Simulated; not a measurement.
**NiTe2 (P-3m1): from the first guess to the electronic structure**

Aim: bring NiTe2 (P-3m1) to zero pressure, then compute its bands, density of states and charges.

The COD entry's cell or inner coordinates are ideal or old and differ from later refinements, so a difference from it is no clean test against experiment.

Computed with an electronic-structure code (DFT PBE+U (U_eff = 6.2 eV on Ni 3d), scalar-relativistic, plane waves, PAW, unless a step's input says otherwise).

The runs add the D3(BJ) dispersion term to the functional named.

**What was measured.**

From “Topological Type-II Dirac Fermions Approaching the Fermi Level in a Transition Metal Dichalcogenide NiTe2”, 2018, arxiv:1808.07610, for a powder of NiTe2 at 300 K: lattice constant a 3.855 ± 0.0009 Å.

The runs below are set against these values where they give the same quantity.

## 1. Starting point

The structure is trigonal, space group P-3m1 (No. 164). Conventional cell: a = 3.861 Å, b = 3.861 Å, c = 5.297 Å, α = 90.00°, β = 90.00°, γ = 120.00°. Ni (site symmetry -3m) is surrounded by 6 Te at 2.59 Å. Te (site symmetry 3m) has 3 Ni at 2.59 Å as nearest neighbours.

As a file:

```xyz
3
Lattice="3.8610 0.0000 0.0000 -1.9305 3.3437 0.0000 0.0000 0.0000 5.2970" Properties=species:S:1:pos:R:3 pbc="T T T"
Ni    0.0000    0.0000    0.0000
Te    0.0000    2.2291    1.3242
Te    1.9305    1.1146    3.9727
```

Starting moments: Ni 4.00 μB.

## 2. Seeding the open shells on a coarse mesh

Contents of input.yaml:

```yaml
crystal:
  lattice:
    - [3.861, 0.0, 0.0]
    - [-1.9305, 3.343724084, 0.0]
    - [0.0, 0.0, 5.297]
  atoms:
    - { symbol: Ni, position: [0.0, 0.0, 0.0], spin: 4.0 }
    - { symbol: Te, position: [0.3333333333, 0.6666666667, 0.25] }
    - { symbol: Te, position: [0.6666666667, 0.3333333333, 0.75] }
basis:
  ecutwfc: 420
  ecutrho_ratio: 4
kpoints:
  mp_grid: { grid: [4, 4, 3] }
hamiltonian:
  xc: pbe
  hubbard: { sites: [{ species: Ni, l: d, u_eff: 6.2 }] }
  dispersion: d3bj
scf:
  occupations: { method: gaussian, width: 0.05 }
output:
  forces: true
  stress: true
  eigenvalues: true
  populations: true
  hubbard: { sites: [{ species: Ni, l: d }] }
magnetization:
  spin_polarized: true
```

Launch:

```sh
> dft run input.yaml --threads 4 --pin off --max-ram 10240MiB --backend cpu --events-out ev --progress --plain --runs-dir out
```

The program printed, shortened:

```text
Warning: where an SCF of this run starts from atoms to list the orders of its open shells, Ni (site 0, from 0) starts with 2.00 μB on its 3d shell, in the place of the 4.00 μB that the deck gives it: its open shells can hold no more by Hund's first rule. To start from spheres of the given [...]
Warning: RAYON_NUM_THREADS=4 ignored (pool sized by the plan → 4); use --threads N
Ni: projections on atomic orbitals take those of the free atom [Ne] 3s2 3p6 3d8 4s2, of charge +0.00 (hamiltonian.pseudopotentials.projection_atoms); the dataset's partial waves leave at most 1.6e-6 of an orbital's norm unspanned inside its sphere
Te: projections on atomic orbitals take those of the free atom [Kr] 4d10 5s2 5p4, of charge +0.00 (hamiltonian.pseudopotentials.projection_atoms); the dataset's partial waves leave at most 7.8e-6 of an orbital's norm unspanned inside its sphere
[...]
       -0.866354       0.076068       0.098807
        0.076068      -0.954190       0.057046
        0.098808       0.057047      -3.030708
  P = ⅓ Tr σ = -1.6171 GPa (-16.171 kbar)
--- Band table (eV; the first three rows and the last of 34) ---
[...]
Occupation matrices written to <dir>
--- Löwdin populations: 3 sites ---
  site symbol       q [e]    m [muB]
     0     Ni     17.6451     0.5125
     1     Te     16.0343    -0.0635
     2     Te     16.0343    -0.0635
  spilling = 0.005726 (of n_electrons = 50.000000)
--- Occupation matrices: 1 shell (run DFT+U table (all-electron-ortho-atomic); ε = 2.00e-2, under-converged) ---
  Ni0 d_3D: site group D3d (-3m)
  Ni0 d_3D up     Tr n = 4.7405  λ = 0.899 0.910 0.976 0.977 0.978  [2× yz 0.32 Eg(1.00) | 3× z2 0.33 Eg(0.67)]
  Ni0 d_3D dn     Tr n = 4.2190  λ = 0.597 0.698 0.973 0.975 0.976  [yz 0.48 Eg(1.00) | xz 0.50 Eg(1.00) | 3× z2 0.33 Eg(0.67)]
  Tr n, λ and their labels are of the run-group-symmetrised matrices; stabiliser: 4 of 24 elements of G0×{1,Θ} (closed), max defect 4.2e-15 at τ = 5.3e-3
```

It took 14 s on 4 threads of Arm Neoverse V2, shared host; peak memory 0.53 GiB.

Read off: volume 22.795 Å³/atom, pressure -1.62 GPa, metallic, moments in the atoms' spheres Ni 0.53 μB.

## 3. The same volume on a finer mesh

Changes to input.yaml since step 2:

```diff
@@ -13,3 +13,3 @@
 kpoints:
-  mp_grid: { grid: [4, 4, 3] }
+  mp_grid: { grid: [8, 8, 6] }
 hamiltonian:
@@ -20,2 +20,3 @@
   occupations: { method: gaussian, width: 0.05 }
+  lower_state_search: "off"
 output:
@@ -28 +29,7 @@
   spin_polarized: true
+checkpoint:
+  read: start.run
+  write: ck
+  compress: false
+  write_wavefunctions: false
+  write_every: 100000
```

start.run holds the state that an earlier run reached from these same starting moments.

Launch:

```sh
> dft run input.yaml --threads 4 --pin off --max-ram 10240MiB --backend cpu --events-out ev --progress --plain --runs-dir out
```

The program printed:

```text
checkpoint.read: the saved state is not known to keep all of this run's symmetry; the run is made under 4 of its 12 symmetry operations, on 114 k-points of its mesh in the place of 50
Warning: RAYON_NUM_THREADS=4 ignored (pool sized by the plan → 4); use --threads N
Ni: projections on atomic orbitals take those of the free atom [Ne] 3s2 3p6 3d8 4s2, of charge +0.00 (hamiltonian.pseudopotentials.projection_atoms); the dataset's partial waves leave at most 1.6e-6 of an orbital's norm unspanned inside its sphere
Te: projections on atomic orbitals take those of the free atom [Kr] 4d10 5s2 5p4, of charge +0.00 (hamiltonian.pseudopotentials.projection_atoms); the dataset's partial waves leave at most 7.8e-6 of an orbital's norm unspanned inside its sphere
Engine: dft, aarch64-unknown-linux-gnu
Pseudopotentials: kind: paw
Pseudopotential: Ni, paw, valence charge 18, recommended cutoff 420 eV (normal), Ni.paw
Pseudopotential: Te, paw, valence charge 16, recommended cutoff 420 eV (normal), Te.paw
Functional definition: PBE
  parameter kappa = 0.804
  parameter beta = 0.06672455060314922
  exchange = pbe_x(kappa = kappa, mu = beta*pi^2/3)
  correlation = pbe_c(beta = beta)
Crystal: 3 atoms, lattice volume = 68.385 Å³
Basis set: ecut = 420 eV, 1325 PW (Γ), exchange–correlation on 54×54×72 points (8 copies of the dense FFT grid, shifted against one another)
Bands: 33, of which v1, the nominal top of the filled ones, is band 25 counted from 1 (24 counted from 0)
Symmetry: 4 space group operations
k-points: 114 of 384
Non-local potential: Ni, projectors of the file, l = 0: 3, l = 1: 2, l = 2: 3, l = 3: 1
Non-local potential: Te, projectors of the file, l = 0: 2, l = 1: 2, l = 2: 2, l = 3: 2
PAW form: soft (Blöchl's): semilocal exchange-correlation on the pseudo side does not see the compensation charge
PAW one-centre angular grid: Ni, 590 points (default); XC on 64 Gauss nodes
PAW one-centre angular grid: Te, 590 points (default); XC on 64 Gauss nodes
Initial density: read from a saved state, or passed on in memory by an earlier SCF of this step, an earlier step, the calling program or the single point that the run made first
Stability of the state it starts from, as read at its close in the collinear treatment: not read negative (lowest Ritz value 0.23 of the free energy's curvature over one without interaction, by its minimisation under the symmetry group of the SCF that read it); nothing settles its magnetic order
Starting moments: Σ|m| = 4 μB on 1 of 3 sites; this step starts from the density that it was given
Initial wavefunctions: pseudopotential atomic-orbital guess
Functional: x = pbe(κ = 0.804, μ = 0.2195149727645171), c = pbe(β = 0.06672455060314922)
iter 1 solved again at ethr=1.15e-5 eV; its pass at ethr=3.10e-3 eV (dr2=5.76e-3 eV) is discarded
SCF iter   1: F=—  HF=-19799.087414 eV  |F-HF|=—  |Δ(HF+E_count)|=         —  Δρ=1.81e-3 (↑1.81e-3 ↓1.51e-3)  dr2=5.86e-3  dr2_m=1.90e-4  M=0.376 μB ∫|m|=0.745 μB  β_m=0.30  ethr=1.15e-5  ⟨swp⟩=2.1  Hψ=47898  notcnv=0
preconditioner: auto → Kerker (q_TF=auto, 2.590 Å⁻¹)  [metal: Δε(μ)=0.015 eV  Ē_g=10.705 eV  σ=0.050 eV  W_gap=0.17  n_scr=22 (ndim 8)  ℏωp=21.1 eV  f_vac=0.011  D(μ)=1.23/eV (n_scr^D=2)]
spin=Collinear: Kerker preconditioning applied to the charge; magnetization (m = ρ↑ − ρ↓) channel mixes plain (no charge-response kernel on spin).
SCF iter   2: F=—  HF=-19799.087307 eV  |F-HF|=—  |Δ(HF+E_count)|=   1.07e-4  Δρ=1.34e-3 (↑6.37e-4 ↓1.34e-3)  dr2=8.69e-4  dr2_m=3.29e-4  M=0.376 μB ∫|m|=0.734 μB  β_m=0.32  ethr=1.15e-5  ⟨swp⟩=2.0  Hψ=9429  notcnv=0
SCF iter   3: F=—  HF=-19799.087423 eV  |F-HF|=—  |Δ(HF+E_count)|=   1.16e-4  Δρ=7.97e-4 (↑7.94e-4 ↓7.97e-4)  dr2=7.26e-4  dr2_m=1.92e-4  M=0.376 μB ∫|m|=0.735 μB  β_m=0.15  ethr=1.74e-6  ⟨swp⟩=2.0  Hψ=8798  notcnv=0
SCF iter   4: F=—  HF=-19799.087627 eV  |F-HF|=—  |Δ(HF+E_count)|=   2.04e-4  Δρ=8.90e-4 (↑3.91e-4 ↓8.90e-4)  dr2=2.26e-4  dr2_m=1.92e-4  M=0.375 μB ∫|m|=0.728 μB  β_m=0.19  ethr=1.45e-6  ⟨swp⟩=1.0  Hψ=7527  notcnv=0
SCF iter   5: F=—  HF=-19799.087938 eV  |F-HF|=—  |Δ(HF+E_count)|=   3.11e-4  Δρ=7.02e-4 (↑2.58e-4 ↓7.02e-4)  dr2=7.86e-5  dr2_m=1.27e-4  M=0.375 μB ∫|m|=0.720 μB  β_m=0.36  ethr=4.53e-7  ⟨swp⟩=2.9  Hψ=12628  notcnv=0
SCF iter   6: F=—  HF=-19799.088548 eV  |F-HF|=—  |Δ(HF+E_count)|=   6.10e-4  Δρ=3.03e-4 (↑2.80e-4 ↓3.03e-4)  dr2=7.94e-5  dr2_m=2.41e-5  M=0.373 μB ∫|m|=0.700 μB  β_m=0.79  ethr=1.57e-7  ⟨swp⟩=2.3  Hψ=13360  notcnv=0
SCF iter   7: F=—  HF=-19799.088815 eV  |F-HF|=—  |Δ(HF+E_count)|=   2.67e-4  Δρ=2.70e-4 (↑1.48e-4 ↓2.70e-4)  dr2=7.66e-5  dr2_m=6.83e-6  M=0.370 μB ∫|m|=0.683 μB  β_m=0.90  ethr=1.57e-7  ⟨swp⟩=2.1  Hψ=13222  notcnv=0
SCF iter   8: F=—  HF=-19799.088880 eV  |F-HF|=—  |Δ(HF+E_count)|=   6.56e-5  Δρ=9.49e-5 (↑8.86e-5 ↓9.49e-5)  dr2=5.79e-6  dr2_m=3.11e-6  M=0.368 μB ∫|m|=0.675 μB  β_m=0.95  ethr=1.53e-7  ⟨swp⟩=2.0  Hψ=11508  notcnv=0
SCF iter   9: F=—  HF=-19799.088913 eV  |F-HF|=—  |Δ(HF+E_count)|=   3.32e-5  Δρ=2.06e-4 (↑2.17e-5 ↓2.06e-4)  dr2=2.24e-5  dr2_m=7.38e-6  M=0.367 μB ∫|m|=0.673 μB  β_m=0.95  ethr=1.16e-8  ⟨swp⟩=2.6  Hψ=13550  notcnv=0
SCF iter  10: F=—  HF=-19799.088940 eV  |F-HF|=—  |Δ(HF+E_count)|=   2.70e-5  Δρ=1.85e-4 (↑3.25e-5 ↓1.85e-4)  dr2=2.07e-5  dr2_m=5.21e-6  M=0.368 μB ∫|m|=0.677 μB  β_m=0.97  ethr=1.16e-8  ⟨swp⟩=2.6  Hψ=13401  notcnv=0
SCF iter  11: F=—  HF=-19799.088952 eV  |F-HF|=—  |Δ(HF+E_count)|=   1.16e-5  Δρ=1.52e-4 (↑1.06e-4 ↓1.52e-4)  dr2=3.39e-5  dr2_m=4.17e-7  M=0.370 μB ∫|m|=0.683 μB  β_m=0.92  ethr=1.16e-8  ⟨swp⟩=2.5  Hψ=13690  notcnv=0  defer=1
SCF iter  12: F=—  HF=-19799.088949 eV  |F-HF|=—  |Δ(HF+E_count)|=   2.91e-6  Δρ=4.80e-5 (↑3.76e-5 ↓4.80e-5)  dr2=4.02e-6  dr2_m=3.93e-8  M=0.371 μB ∫|m|=0.684 μB  β_m=0.96  ethr=1.16e-8  ⟨swp⟩=2.1  Hψ=9267  notcnv=0  defer=1
SCF iter  13: F=—  HF=-19799.088949 eV  |F-HF|=—  |Δ(HF+E_count)|=   1.48e-7  Δρ=1.14e-5 (↑6.67e-6 ↓1.14e-5)  dr2=1.60e-7  dr2_m=1.03e-8  M=0.371 μB ∫|m|=0.685 μB  β_m=0.98  ethr=8.04e-9  ⟨swp⟩=1.4  Hψ=7509  notcnv=0  defer=1
iter 14 met the thresholds in force, and the SCF goes on: an eigenvalue changes by 0.98 meV, over its tolerance of 0.50 meV (output.eigenvalues, Limitations)
SCF iter  14: F=-19799.088949 eV  HF=-19799.088949 eV  |F-HF|=1.60e-8  |Δ(HF+E_count)|=   2.79e-7  Δρ=4.04e-6 (↑2.42e-6 ↓4.04e-6)  dr2=2.89e-8  dr2_m=1.50e-9  M=0.371 μB ∫|m|=0.686 μB  β_m=0.99  ethr=2.00e-10  ⟨swp⟩=6.4  Hψ=33514  notcnv=0
SCF iter  15: F=-19799.088949 eV  HF=-19799.088949 eV  |F-HF|=1.23e-9  |Δ(HF+E_count)|=   3.99e-8  Δρ=1.99e-6 (↑9.27e-7 ↓1.99e-6)  dr2=4.50e-9  dr2_m=2.96e-10  M=0.371 μB ∫|m|=0.686 μB  ethr=5.78e-11  ⟨swp⟩=2.0  Hψ=27112  notcnv=0
SCF 1 converged in 15 iterations: F = -19799.088949 eV  dr2 = 4.50e-9
SCF converged after 15 iterations
an eigenvalue changed by more than its tolerance at an iteration that met the thresholds in force, so the SCF went on 1 time: the last check found none over its tolerance
Magnetization: 0.3712 μB (25.1856 up, 24.8144 down)
Absolute magnetization: 0.6888 μB (∫|ρ↑−ρ↓|, with the PAW one-centre terms)
Spin contamination: 0.1071 ħ² per cell (⟨S²⟩ above its minimum at these occupations)
Per-site moments (μB) at R_I (Å): [(0.492550157786515, 1.069540597423984), (-0.03419065586436389, 1.069540597423984), (-0.034190655864363616, 1.069540597423984)]
Free energy (F): -19799.088949 eV
Harris-Foulkes:  -19799.088949 eV  (|F-HF|=1.23e-9)
Internal energy: -19799.087319 eV  (E = F + TS)
E sigma→0 (E₀):  -19799.088134 eV
Entropy (-TS):   -0.001630 eV (-0.543 meV/atom)
Fermi energy:    12.164659 eV
--- Per-component energies (eV) ---
  E_band       = -824.986563
  E_kinetic    = 647.827542
  E_local      = -7050.528198  (includes V_loc(G=0)·N_el)
  E_nonlocal   = 24.198246
  E_hartree    = 3596.944902
  E_xc         = -333.492739
  E_vxc        = -317.861121  (∫ρ·V_xc dr)
  E_hubbard    = 2.409289  (on-site DFT+U / exact-exchange correction)
  E_vhub       = -22.961763  (the Hubbard potential's part of the band-sum identity)
  E_paw        = -10962.461295  (= ΣΔE_a)
  E_vpaw       = -1299.548370  (= ΣTr[D̂ρ^β])
  E_aug_tail   = 0.000191  (compensation charges beyond the density's cutoff)
  E_ewald      = -5722.527031
  E_disp       = -1.458227  (pairwise vdW)
  E_smearing   = -0.001630  (= −TS)
  E_closure    = 0.000000  (closes the sum)
  Σ components = -19799.088949   (vs F -19799.088949, Δ=0.00e0)
--- Forces (eV/Å), atoms counted from 1 ---
  atom   1  Ni     0.00000000     0.00000000    -0.00000000
  atom   2  Te    -0.00001224    -0.00000707     0.09065391
  atom   3  Te     0.00001224     0.00000707    -0.09065391
  max |Σ_I F_I| component: 0.00e0 eV/Å
--- Stress (GPa, compression-positive) ---
       -1.180660       0.000137       0.000316
        0.000137      -1.180818       0.000182
        0.000309       0.000179      -2.713091
  P = ⅓ Tr σ = -1.6915 GPa (-16.915 kbar)
--- Band table (eV; the first three rows and the last of 228) ---
  k-point 0 ↑: bands = ["-90.3043", "-50.7599", "-50.7596", "-50.6972", "-25.0752", "-25.0745", "-25.0745", "-25.0729", "-25.0513", "-25.0513", "-25.0326", "-25.0326", "-25.0316", "-25.0316", "-1.4671", "1.8123", "5.8959", "7.2670", "7.2674", "8.0739", "8.0740", "8.8402", "12.5953", "12.5953", "12.7301", "12.7302", "14.5458", "15.8713", "17.8161", "18.7875", "18.7875", "21.9792", "21.9792"]
  k-point 1 ↑: bands = ["-90.3043", "-50.7599", "-50.7596", "-50.6972", "-25.0750", "-25.0733", "-25.0733", "-25.0731", "-25.0535", "-25.0534", "-25.0326", "-25.0326", "-25.0307", "-25.0307", "-1.3421", "1.3986", "6.4064", "7.2790", "7.2794", "8.0701", "8.0702", "8.9459", "12.3248", "12.3248", "13.0504", "13.0505", "13.8353", "16.0451", "18.0798", "18.4743", "18.4743", "21.0546", "21.0546"]
  k-point 2 ↑: bands = ["-90.3043", "-50.7599", "-50.7596", "-50.6972", "-25.0746", "-25.0735", "-25.0697", "-25.0697", "-25.0585", "-25.0585", "-25.0324", "-25.0324", "-25.0294", "-25.0294", "-0.9858", "0.5992", "7.2844", "7.3033", "7.3036", "8.0624", "8.0625", "9.4466", "12.1014", "12.1014", "12.3454", "13.3833", "13.3834", "16.5371", "17.9967", "17.9967", "18.3496", "20.2138", "20.2138"]
  k-point 113 ↓: bands = ["-89.6832", "-50.1548", "-50.1545", "-50.0952", "-25.0861", "-25.0852", "-25.0725", "-25.0714", "-25.0681", "-25.0661", "-25.0366", "-25.0362", "-25.0303", "-25.0294", "0.9163", "0.9176", "5.7231", "6.6283", "8.2938", "8.3519", "8.7034", "9.2474", "9.8961", "10.2437", "11.7961", "12.8443", "13.5622", "16.7189", "17.1838", "18.5120", "19.6130", "22.2055", "23.8517"]
Occupation matrices written to <dir>
--- Löwdin populations: 3 sites ---
  site symbol       q [e]    m [muB]
     0     Ni     17.6447     0.4721
     1     Te     16.0325    -0.0481
     2     Te     16.0325    -0.0481
  spilling = 0.005808 (of n_electrons = 50.000000)
--- Occupation matrices: 1 shell (run DFT+U table (all-electron-ortho-atomic); ε = 1.75e-3) ---
  Ni0 d_3D: site group D3d (-3m)
  Ni0 d_3D up     Tr n = 4.7222  λ = 0.894 0.894 0.977 0.978 0.978  [2× xz 0.31 Eg(1.00) | 3× z2 0.33 Eg(0.67)]
  Ni0 d_3D dn     Tr n = 4.2392  λ = 0.657 0.657 0.974 0.976 0.976  [2× xz 0.33 Eg(1.00) | 3× z2 0.33 Eg(0.67)]
  Tr n, λ and their labels are of the run-group-symmetrised matrices; stabiliser: 12 of 24 elements of G0×{1,Θ} (closed), max defect 2.7e-4 at τ = 3.7e-4
```

Run time: 12 s. Hardware: 4 threads of Arm Neoverse V2, shared host; peak memory 0.79 GiB.

In short: volume 22.795 Å³/atom, pressure -1.69 GPa, metallic, moments in the atoms' spheres Ni 0.49 μB.

(Continued in part 2 of 4.)
